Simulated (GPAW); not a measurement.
Here is a GPAW 26.7.0 calculation.

File run.py:

```python
from ase import Atoms
from ase.dft.bandgap import bandgap
from ase.io import write
from ase.units import GPa
from gpaw import GPAW, PW, setup_paths

setup_paths.insert(0, '.')

atoms = Atoms(['In', 'In', 'In', 'Cu'],
              cell=[[4.482767, 0.0, 0.0],
                    [0.0, 4.482767, 0.0],
                    [0.0, 0.0, 4.482767]],
              scaled_positions=[[0.5, 0.5, 0.0],
                                [0.5, 0.0, 0.5],
                                [0.0, 0.5, 0.5],
                                [0.0, 0.0, 0.0]],
              pbc=True)

calc = GPAW(mode=PW(600),
            xc='PBEsol',
            kpts={'size': (6, 6, 6), 'gamma': True},
            occupations={'name': 'fermi-dirac', 'width': 0.05},
            nbands=41,
            convergence={'density': 1e-05, 'energy': 1e-05},
            maxiter=150,
            txt='gpaw.txt')
atoms.calc = calc
energy = atoms.get_potential_energy()
forces = atoms.get_forces()
stress = atoms.get_stress()
calc.write('gs.gpw')
write('result.traj', atoms)
print(f'Energy: {energy:.6f} eV')
print('Forces (eV/A):')
print(forces.round(4))
print('Stress (GPa):', (stress / GPa).round(3))
print('Fermi level:', round(calc.get_fermi_level(), 4), 'eV')
print(f'Gap: {bandgap(calc)[0]:.4f} eV, direct: {bandgap(calc, direct=True)[0]:.4f} eV')

path = atoms.cell.bandpath('GXMGRX,MR', npoints=60, eps=1e-4)
bs_calc = calc.fixed_density(kpts=path, symmetry='off', nbands=62,
                             convergence={'bands': 'CBM+6.0', 'eigenstates': 1e-6}, txt='bands.txt')
bs = bs_calc.band_structure()
bs.write('bs.json')
print(f'Gap on the path: {bandgap(bs_calc)[0]:.4f} eV')
```

Potentials or basis: PAW data sets generated in the run's folder for this functional, pw.

Run with:

```sh
$ gpaw-setup -f PBEsol Cu In
$ OMP_NUM_THREADS=1 python run.py
```

(1) Estimate the pressure.

(2) Predict the band gap along the path.

## Answers

(1) -3.2 GPa.

(2) none (metal or under the smearing width).

Caveat: with these Cu and Au data sets, volumes or pressures lay over 1.5 % or 2 GPa off other programs in two to four cells of ten; spin-orbit coupling is left out, which moves the levels of the heavy elements.

Timing: the PBEsol band structure behind this (4 atoms in its input) took 3.6 min of wall time on one thread of Arm Neoverse V1. The host was shared with other jobs.
